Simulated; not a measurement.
**GeN₂H (quartet): one geometry, many settings**

Aim: run GeN₂H (quartet) at one geometry under a spread of methods and options, and see what each costs and gives.

Computed with an electronic-structure code, Gaussian basis. Level: the settings change from run to run.

36 further runs of the same task are left out: 5 for a known fault of the program, 14 that didn't finish, 17 set aside as unsound or not needed.

**1. What is computed**

The geometry is a PBE0/def2-TZVP stationary point (not a proven minimum). No spin-orbit coupling is included. The filled d shell of Ge may be among the frozen orbitals whatever the setting's name suggests; the logs give the count.

4 atoms, charge 0, spin multiplicity 4.

Atoms are counted from 1 here; the program's logs count them from 0.

Bond lengths: Ge1–N2 1.956 Å, N2–N3 1.244 Å, N2–H4 1.030 Å. Angles: Ge1–N2–N3 132.1°, Ge1–N2–H4 113.3°, N3–N2–H4 114.6°.

Coordinates:

```xyz
4
charge 0, multiplicity 4
Ge    0.0000   -0.0219    0.6872
N     0.0000    0.3746   -1.2286
N     0.0000   -0.3604   -2.2318
H     0.0000    1.3833   -1.4364
```

**2. MP2 on ROHF/STO-3G**

The input, in.yaml:

```yaml
crystal:
  periodic: [false, false, false]
  atoms:
    - {symbol: Ge, position_ang: [0.000000, -0.021938, 0.687166]}
    - {symbol: N, position_ang: [0.000000, 0.374628, -1.228580]}
    - {symbol: N, position_ang: [0.000000, -0.360400, -2.231759]}
    - {symbol: H, position_ang: [0.000000, 1.383317, -1.436414]}
basis:
  gaussian: {orbitals: STO-3G}
magnetization: {spin_polarized: false, initial_magnetization: 3}
correlation: {method: mp2, electrons: all}
```

Run with:

```console
$ dft run in.yaml --threads 1 --pin off --events-out ev --progress --plain --max-ram 2393MiB
```

The log of the run:

```text
Functional definition: HF
  name "HF"
  cite "Fock, Z. Phys. 61, 126 (1930) doi:10.1007/BF01340294"
  parent pbe
  exchange = exact_x
  correlation = 0
328 factors; integrals over basis functions are off by at most 3.2e-5 eV
mean field evaluation 1: about -58765.7757 eV, gradient 1.8e1 eV
mean field evaluation 2: about -58765.8562 eV, gradient 1.8e1 eV
mean field evaluation 4: about -58767.7525 eV, gradient 3.2e0 eV
mean field evaluation 8: about -58768.2049 eV, gradient 8.5e-1 eV
mean field evaluation 16: about -58761.8220 eV, gradient 2.4e1 eV
mean field evaluation 32: about -58767.5701 eV, gradient 4.9e-1 eV
mean field -58768.23338879 eV, -2159.6927424988 hartree, gradient 2.5e-6 eV, S^2 3.750000; 7 other end points of the search recorded, 0 dependent functions left out
mean field evaluation 64: about -58768.4118 eV, gradient 8.5e-2 eV
reference -58768.23338879 eV, -2159.6927424988 hartree; 25, 22 occupied and 4, 7 virtual orbitals, 328 factors
second order -2.43461223 eV of doubles, -0.08321604 eV of singles
Total energy: -58770.75121706 eV, -2159.7852709809 hartree
```

Run time: 2 s. Hardware: 1 thread of Arm Neoverse N1, shared host.

**3. CCSD(T)/6-31G***

in.yaml, as its differences from that of step 2:

```diff
@@ -8,4 +8,5 @@
 basis:
-  gaussian: {orbitals: STO-3G}
-magnetization: {spin_polarized: false, initial_magnetization: 3}
-correlation: {method: mp2, electrons: all}
+  gaussian: {orbitals: "6-31G*", point_charges: [{charge: 1.00, position_ang: [3.392, -0.274, 0.083]}]}
+magnetization: {spin_polarized: true, initial_magnetization: 3}
+hamiltonian: {xc: {name: PBE}}
+correlation: {method: ccsd_t, electrons: outside_noble_gas}
```

Same command.

The log of the run, shortened:

```text
Functional definition: PBE
  name "PBE"
  cite "Perdew, Burke & Ernzerhof, Phys. Rev. Lett. 77, 3865 (1996) doi:10.1103/PhysRevLett.77.3865"
  parent pbe
[...]
618 factors; integrals over basis functions are off by at most 7.5e-4 eV
[...]
mean field -59491.86740453 eV, -2186.2858020803 hartree, gradient 7.5e-6 eV, S^2 3.763567; 2 other end points of the search recorded, 0 dependent functions left out
16 core orbitals not correlated: weight in the atoms' cores, before any rotation towards them, 0.997 or more for the frozen orbitals, at most 0.001 for the correlated occupied ones
reference -59441.23865527 eV, -2184.4252298626 hartree; 9, 6 occupied and 42, 45 virtual orbitals, 618 factors
second order -10.49495613 eV of doubles, -0.59211561 eV of singles
cycle   1  -10.53696271 eV  change    5.5e-1 eV  update   1.1e-1
[...]
cycle  15  -11.10566207 eV  change    8.5e-6 eV  update   1.3e-5
perturbative correction -0.46087936 eV, -0.0169370042 hartree
Total energy: -59452.80519671 eV, -2184.8502924203 hartree
```

Run time: 12 s. Hardware: 1 thread of Arm Neoverse N1, shared host.

From the report: ⟨S²⟩ of the determinant 3.764 (pure quartet: 3.75); correlation -11.5665 eV; T1 0.027; largest double amplitude 0.09. The orbitals are Kohn-Sham ones, so correlation energy and T1 don't compare with those on Hartree-Fock orbitals.

**4. BCCD(T) on ROHF/cc-pVDZ**

The input, in.yaml:

```yaml
crystal:
  periodic: [false, false, false]
  atoms:
    - {symbol: Ge, position_ang: [0.000000, -0.021938, 0.687166]}
    - {symbol: N, position_ang: [0.000000, 0.374628, -1.228580]}
    - {symbol: N, position_ang: [0.000000, -0.360400, -2.231759]}
    - {symbol: H, position_ang: [0.000000, 1.383317, -1.436414]}
basis:
  gaussian: {orbitals: cc-pVDZ}
magnetization: {spin_polarized: false, initial_magnetization: 3}
correlation: {method: bccd_t, electrons: outside_noble_gas}
accuracy: high
output: {forces: true}
```

Launched as before.

The log of the run, shortened:

```text
Functional definition: HF
  name "HF"
  cite "Fock, Z. Phys. 61, 126 (1930) doi:10.1007/BF01340294"
  parent pbe
[...]
1277 factors; integrals over basis functions are off by at most 4.4e-9 eV
[...]
mean field -59449.24583134 eV, -2184.7194881555 hartree, gradient 2.2e-8 eV, S^2 3.750000; 10 other end points of the search recorded, 0 dependent functions left out
[...]
determinant -59449.24583134 eV, -2184.7194881555 hartree, with singles and doubles -59459.81745321 eV, -2185.1079880935 hartree
determinant -59448.35551107 eV, -2184.6867694892 hartree, with singles and doubles -59458.40271473 eV, -2185.0559974135 hartree
determinant -59445.90260223 eV, -2184.5966267520 hartree, with singles and doubles -59456.67646218 eV, -2184.9925588022 hartree
determinant -59442.68074340 eV, -2184.4782256237 hartree, with singles and doubles -59453.11544542 eV, -2184.8616938503 hartree
16 core orbitals not correlated: weight in the atoms' cores, before any rotation towards them, 0.999 or more for the frozen orbitals, at most 0.001 for the correlated occupied ones
reference -59449.24583134 eV, -2184.7194881555 hartree; 9, 6 occupied and 35, 38 virtual orbitals, 1277 factors
second order -9.30903425 eV of doubles, -0.24327845 eV of singles
cycle   1  -10.53923047 eV  change    3.2e-2 eV  update   5.8e-2
[...]
cycle  30  -10.58342249 eV  change   7.9e-11 eV  update  4.7e-10
perturbative correction -0.42426869 eV, -0.0155915868 hartree
[...]
Total energy: -59460.25352252 eV, -2185.1240133451 hartree
Atom 0 at     0.000000    -0.021938     0.687166 Å, force     0.000000    -0.192160     0.926236 eV/Å
Atom 1 at     0.000000     0.374628    -1.228580 Å, force    -0.000000     0.292193     0.170058 eV/Å
Atom 2 at     0.000000    -0.360400    -2.231759 Å, force     0.000000    -0.641858    -0.938393 eV/Å
Atom 3 at     0.000000     1.383317    -1.436414 Å, force     0.000000     0.541825    -0.157901 eV/Å
Dipole moment:     0.000000     0.390550    -0.163957 e Å
```

It took 1.7 min on 1 thread of Arm Neoverse N1, shared host; peak memory 0.5 GiB.

From the report: correlation -11.0077 eV; largest double amplitude 0.09.

**5. BCCD(T) on ROHF/cc-pVDZ**

in.yaml, as its differences from that of step 4:

```diff
@@ -8,6 +8,7 @@
 basis:
-  gaussian: {orbitals: cc-pVDZ}
+  gaussian: {orbitals: cc-pVDZ, point_charges: [{charge: 0.50, position_ang: [3.126, 0.723, 0.322]}]}
 magnetization: {spin_polarized: false, initial_magnetization: 3}
+hamiltonian: {pseudopotentials: {relativity: none}}
 correlation: {method: bccd_t, electrons: outside_noble_gas}
-accuracy: high
+scf: {lower_state_search: off}
 output: {forces: true}
```

The command is unchanged.

The log of the run, shortened:

```text
Functional definition: HF
  name "HF"
  cite "Fock, Z. Phys. 61, 126 (1930) doi:10.1007/BF01340294"
  parent pbe
[...]
645 factors; integrals over basis functions are off by at most 1.4e-3 eV
[...]
mean field -59449.14645654 eV, -2184.7158361990 hartree, gradient 1.7e-6 eV, S^2 3.750000; 0 other end points of the search recorded, 0 dependent functions left out
16 core orbitals not correlated: weight in the atoms' cores, before any rotation towards them, 0.999 or more for the frozen orbitals, at most 0.001 for the correlated occupied ones
reference -59449.14645654 eV, -2184.7158361990 hartree; 9, 6 occupied and 35, 38 virtual orbitals, 645 factors
second order -9.40701152 eV of doubles, -0.25593134 eV of singles
cycle   1  -10.10568877 eV  change   -4.4e-1 eV  update   1.3e-1
[...]
cycle  25  -10.74231499 eV  change    1.2e-7 eV  update   2.0e-7
perturbative correction -0.43132663 eV, -0.0158509614 hartree
[...]
Total energy: -59460.32009816 eV, -2185.1264599549 hartree
Atom 0 at     0.000000    -0.021938     0.687166 Å, force     0.180127    -0.238968     1.277013 eV/Å
Atom 1 at     0.000000     0.374628    -1.228580 Å, force     0.087899    -0.060779    -0.732527 eV/Å
Atom 2 at     0.000000    -0.360400    -2.231759 Å, force    -0.058559    -0.262153    -0.403571 eV/Å
Atom 3 at     0.000000     1.383317    -1.436414 Å, force    -0.107641     0.617064    -0.226745 eV/Å
Dipole moment:    -0.174714     0.350889    -0.325368 e Å
Checks for a lower state left out: starts, cluster_reference, orbital_swaps, neighbouring_geometries, increment
```

Run time: 26 s. Hardware: 1 thread of Arm Neoverse N1, shared host; peak memory 0.28 GiB.

From the report: correlation -11.1736 eV; largest double amplitude 0.09.

**6. The runs in one table**

Where basis and cores are those of an earlier UCCSDT(Q)/cc-pVDZ run (-59460.3381 eV), and the state is the same kind, the miss against it is given.

| level | correlated | functions | energy (eV) | from UCCSDT(Q) (meV) | time |
| --- | --- | --- | --- | --- | --- |
| MP2 on ROHF/STO-3G | all | 29 | -58770.7512 |  | 2 s |
| CCSD(T)/6-31G* (beside a point charge, on PBE orbitals) | outside noble gas | 67 | -59452.8052 |  | 12 s |
| BCCD(T) on ROHF/cc-pVDZ | outside noble gas | 60 | -59460.2535 | 84.6 | 1.7 min |
| BCCD(T) on ROHF/cc-pVDZ (beside a point charge) | outside noble gas | 60 | -59460.3201 |  | 26 s |

**7. Outcome**

| quantity | value |
| --- | --- |
| runs | 4 |
| quickest | MP2 on ROHF/STO-3G, 2 s |
| slowest | BCCD(T) on ROHF/cc-pVDZ, 1.7 min |

What this shows: Total energies in different bases, with other cores or another treatment of relativity can't be set against each other. BCCD(T) on ROHF/cc-pVDZ took 52 times as long as MP2 on ROHF/STO-3G; the jobs differ in more than the method.
